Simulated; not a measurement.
# C4H2F8: one molecule under many settings, part 2 of 2

Gaussian basis; the settings change from run to run. The steps go on from the part before.

## Step 8: PBE/def2-TZVPD

Options: atoms shaken by 0.15 Å, a point charge of 1.00 e beside it, the search for lower states set to off.

Contents of in.yaml:

```yaml
crystal:
  periodic: [false, false, false]
  atoms:
    - {symbol: F, position_ang: [-1.761364, 0.981820, 2.615058]}
    - {symbol: C, position_ang: [-0.244765, 0.834501, 1.671460]}
    - {symbol: C, position_ang: [-0.773139, 0.097623, 0.354304]}
    - {symbol: F, position_ang: [-1.032869, -0.953218, 0.790368]}
    - {symbol: F, position_ang: [-1.303671, 0.953719, -0.104117]}
    - {symbol: C, position_ang: [0.390849, -0.221345, -0.194620]}
    - {symbol: F, position_ang: [1.279138, 0.917125, -0.141539]}
    - {symbol: F, position_ang: [1.361078, -1.080365, 0.451937]}
    - {symbol: C, position_ang: [0.808730, -0.938989, -1.804000]}
    - {symbol: F, position_ang: [1.541506, -1.048796, -2.457706]}
    - {symbol: F, position_ang: [-0.039059, -1.770088, -1.788291]}
    - {symbol: F, position_ang: [-0.104709, 0.119878, -2.583209]}
    - {symbol: H, position_ang: [0.183007, 2.029011, 1.693884]}
    - {symbol: H, position_ang: [0.049111, -0.042744, 2.240989]}
basis:
  gaussian: {orbitals: def2-TZVPD, point_charges: [{charge: 1.00, position_ang: [6.063, -0.747, 0.246]}]}
hamiltonian: {xc: {name: PBE}}
scf: {lower_state_search: off}
output: {forces: true}
```

Started as:

```
> dft run in.yaml --threads 4 --pin off --events-out ev --progress --plain --max-ram 46080MiB --backend cuda --devices 0, --max-vram 37GiB
```

Output, cut to the lines that bear on the results:

```text
Functional definition: PBE
  name "PBE"
  cite "Perdew, Burke & Ernzerhof, Phys. Rev. Lett. 77, 3865 (1996) doi:10.1103/PhysRevLett.77.3865"
  parent pbe
[...]
2374 factors; their error is unknown
[...]
mean field -25884.57404226 eV, -951.2405508585 hartree, gradient 7.3e-6 eV, S^2 0.000000; 0 other end points of the search recorded, 0 dependent functions left out
[...]
reference -25884.57411648 eV, -951.2405535863 hartree; 49, 49 occupied and 437, 437 virtual orbitals, 2374 factors
Total energy: -25884.57411648 eV, -951.2405535863 hartree
Atom 0 at    -1.761364     0.981820     2.615058 Å, force     2.943088    -0.205704    -2.354789 eV/Å
Atom 1 at    -0.244765     0.834501     1.671460 Å, force    -1.257141     2.766162     4.395084 eV/Å
Atom 2 at    -0.773139     0.097623     0.354304 Å, force    11.422293     0.813121     9.050941 eV/Å
[...]
Atom 6 at     1.279138     0.917125    -0.141539 Å, force    -0.787638     0.641710    -0.898711 eV/Å
Atom 7 at     1.361078    -1.080365     0.451937 Å, force    -1.591561    -1.009111     1.384760 eV/Å
Atom 8 at     0.808730    -0.938989    -1.804000 Å, force   -31.493366    14.005037    25.598329 eV/Å
Atom 9 at     1.541506    -1.048796    -2.457706 Å, force    34.730696    -4.729721   -25.818606 eV/Å
Atom 10 at    -0.039059    -1.770088    -1.788291 Å, force    -7.101778   -10.283398     0.885372 eV/Å
Atom 11 at    -0.104709     0.119878    -2.583209 Å, force     0.115369     1.448433     0.188023 eV/Å
Atom 12 at     0.183007     2.029011     1.693884 Å, force    -1.194035    -3.746327     0.052149 eV/Å
Atom 13 at     0.049111    -0.042744     2.240989 Å, force     1.259293     0.858571     1.203950 eV/Å
Dipole moment:     0.319897    -0.381393    -0.269935 e Å
Checks for a lower state left out: stability, starts, cluster_reference, orbital_swaps, neighbouring_geometries, increment
```

It took 2.9 s on 1 × H100 (card shared with other runs) with 4 threads of AMD EPYC 7R13, shared host; peak host memory 1.1 GiB.

Largest force 43.534 eV/Å, dipole 2.72 D.

## Step 9: RPBE/def2-mTZVPP

Set apart from the defaults: the search for lower states set to full.

Contents of in.yaml:

```yaml
crystal:
  periodic: [false, false, false]
  atoms:
    - {symbol: F, position_ang: [-1.597944, 0.946067, 2.414751]}
    - {symbol: C, position_ang: [-0.407297, 0.757865, 1.774452]}
    - {symbol: C, position_ang: [-0.683088, 0.129736, 0.418068]}
    - {symbol: F, position_ang: [-1.326097, -1.041971, 0.575731]}
    - {symbol: F, position_ang: [-1.471012, 0.940033, -0.313129]}
    - {symbol: C, position_ang: [0.628594, -0.124657, -0.361781]}
    - {symbol: F, position_ang: [1.270901, 1.048194, -0.502378]}
    - {symbol: F, position_ang: [1.400231, -0.948538, 0.368172]}
    - {symbol: C, position_ang: [0.484984, -0.749305, -1.774678]}
    - {symbol: F, position_ang: [1.698744, -0.909774, -2.289927]}
    - {symbol: F, position_ang: [-0.107805, -1.931777, -1.710127]}
    - {symbol: F, position_ang: [-0.212410, 0.044409, -2.572991]}
    - {symbol: H, position_ang: [0.087736, 1.721276, 1.636923]}
    - {symbol: H, position_ang: [0.221664, 0.089142, 2.365712]}
basis:
  gaussian: {orbitals: def2-mTZVPP}
hamiltonian: {xc: {name: RPBE}}
scf: {lower_state_search: full}
output: {forces: true}
```

The command is unchanged.

Output, cut to the lines that bear on the results:

```text
Functional definition: RPBE
  name "RPBE"
  cite "Hammer, Hansen & Nørskov, Phys. Rev. B 59, 7413 (1999) doi:10.1103/PhysRevB.59.7413"
  cite "Perdew, Burke & Ernzerhof, Phys. Rev. Lett. 77, 3865 (1996) doi:10.1103/PhysRevLett.77.3865"
[...]
2068 factors; their error is unknown
[...]
mean field -25922.83191412 eV, -952.6465017173 hartree, gradient 3.1e-5 eV, S^2 0.000000; 0 other end points of the search recorded, 0 dependent functions left out
[...]
reference -25922.83194246 eV, -952.6465027589 hartree; 49, 49 occupied and 229, 229 virtual orbitals, 2068 factors
Total energy: -25922.83194246 eV, -952.6465027589 hartree
Atom 0 at    -1.597944     0.946067     2.414751 Å, force    -0.990362     0.202478     0.632784 eV/Å
Atom 1 at    -0.407297     0.757865     1.774452 Å, force     0.651105     0.051923    -0.002505 eV/Å
[...]
Atom 4 at    -1.471012     0.940033    -0.313129 Å, force    -0.831717     0.876734    -0.697234 eV/Å
Atom 5 at     0.628594    -0.124657    -0.361781 Å, force    -0.573734    -0.133950    -0.223519 eV/Å
Atom 6 at     1.270901     1.048194    -0.502378 Å, force     0.680051     1.248206    -0.159759 eV/Å
Atom 7 at     1.400231    -0.948538     0.368172 Å, force     0.818311    -0.884690     0.771942 eV/Å
Atom 8 at     0.484984    -0.749305    -1.774678 Å, force     0.011939     0.239823     0.548594 eV/Å
Atom 9 at     1.698744    -0.909774    -2.289927 Å, force     1.404729    -0.192122    -0.612382 eV/Å
Atom 10 at    -0.107805    -1.931777    -1.710127 Å, force    -0.670843    -1.375497     0.044707 eV/Å
Atom 11 at    -0.212410     0.044409    -2.572991 Å, force    -0.792210     0.902797    -0.950192 eV/Å
Atom 12 at     0.087736     1.721276     1.636923 Å, force     0.169419     0.290023    -0.004906 eV/Å
Atom 13 at     0.221664     0.089142     2.365712 Å, force     0.206642    -0.171920     0.201378 eV/Å
Dipole moment:     0.281556     0.099723     0.170974 e Å
```

Wall time 1.7 s (1 × H100 (card shared with other runs) with 4 threads of AMD EPYC 7R13, shared host); peak host memory 0.86 GiB.

Largest force 1.544 eV/Å, dipole 1.65 D.

## Step 10: SPW92/def2-TZVP

This run has a point charge of 0.50 e beside it.

in.yaml: that of step 9 with these lines changed.

```diff
@@ -18,5 +18,3 @@
 basis:
-  gaussian: {orbitals: def2-mTZVPP}
-hamiltonian: {xc: {name: RPBE}}
-scf: {lower_state_search: full}
-output: {forces: true}
+  gaussian: {orbitals: def2-TZVP, point_charges: [{charge: 0.50, position_ang: [4.768, 0.201, -0.682]}]}
+hamiltonian: {xc: {name: SPW92}}
```

Same command.

Output:

```text
Functional definition: SPW92
  name "SPW92"
  cite "Dirac, Proc. Camb. Phil. Soc. 26, 376 (1930) doi:10.1017/S0305004100016108"
  cite "Slater, Phys. Rev. 81, 385 (1951) doi:10.1103/PhysRev.81.385"
  cite "Perdew & Wang, Phys. Rev. B 45, 13244 (1992) doi:10.1103/PhysRevB.45.13244"
  exchange = slater_x
  correlation = pw_c
2056 factors; their error is unknown
mean field evaluation 1: about -25746.5515 eV, gradient 6.0e1 eV
mean field evaluation 2: about -25742.2494 eV, gradient 8.1e1 eV
mean field evaluation 4: about -25752.1787 eV, gradient 4.7e0 eV
mean field evaluation 8: about -25752.2231 eV, gradient 2.0e-1 eV
mean field evaluation 16: about -25752.1727 eV, gradient 4.4e-4 eV
mean field -25752.17271253 eV, -946.3748917358 hartree, gradient 6.2e-5 eV, S^2 0.000000; 0 other end points of the search recorded, 0 dependent functions left out
reference -25752.17274021 eV, -946.3748927533 hartree; 49, 49 occupied and 335, 335 virtual orbitals, 2056 factors
Total energy: -25752.17274021 eV, -946.3748927533 hartree
```

It took 1.8 s on 1 × H100 (card shared with other runs) with 4 threads of AMD EPYC 7R13, shared host; peak host memory 0.9 GiB.

## Step 11: All runs side by side

| level | charge | multiplicity | geometry | functions | energy (eV) | time |
| --- | --- | --- | --- | --- | --- | --- |
| revPBE0/def2-mTZVPP | -1 | 2 | relaxed | 278 | -25911.315 | 5.5 s |
| SVWN5/def2-TZVPD | 0 | 1 | relaxed | 486 | -25753.177 | 3.7 s |
| revPBE/cc-pVDZ | -1 | 2 | shaken | 178 | -25905.270 | 9.6 s |
| B97/def2-TZVP | 0 | 1 | shaken | 384 | -25917.107 | 5.5 s |
| BLYP/def2-mTZVPP | 1 | 2 | shaken | 278 | -25911.712 | 8.5 s |
| RPA/def2-TZVP | 1 | 2 | relaxed | 384 | -25895.023 | 16 s |
| PBE/def2-TZVPD | 0 | 1 | shaken, point charge | 486 | -25884.574 | 2.9 s |
| RPBE/def2-mTZVPP | 0 | 1 | relaxed | 278 | -25922.832 | 1.7 s |
| SPW92/def2-TZVP | 0 | 1 | relaxed, point charge | 384 | -25752.173 | 1.8 s |

## Step 12: Summary of results

The summary covers parts 1 to 2.

| quantity | value |
| --- | --- |
| runs | 9 |
| quickest | RPBE/def2-mTZVPP, 1.7 s |
| slowest | RPA/def2-TZVP, 16 s |
| spread of total energies, same state and geometry | 169.7 eV |
| dipole, same state and geometry | 1.65 to 1.75 D |

What this shows: RPA/def2-TZVP took 10 times as long as RPBE/def2-mTZVPP. The jobs differ in tasks and options as well as level. The totals spread over 170 eV; they can't be compared across methods or bases. At the PBE0-D4/def2-TZVP geometry and in the same state, the sound runs without point charges leave forces up to 1.54 eV/Å (RPBE/def2-mTZVPP), against 7.2 eV/Å where the atoms were moved.
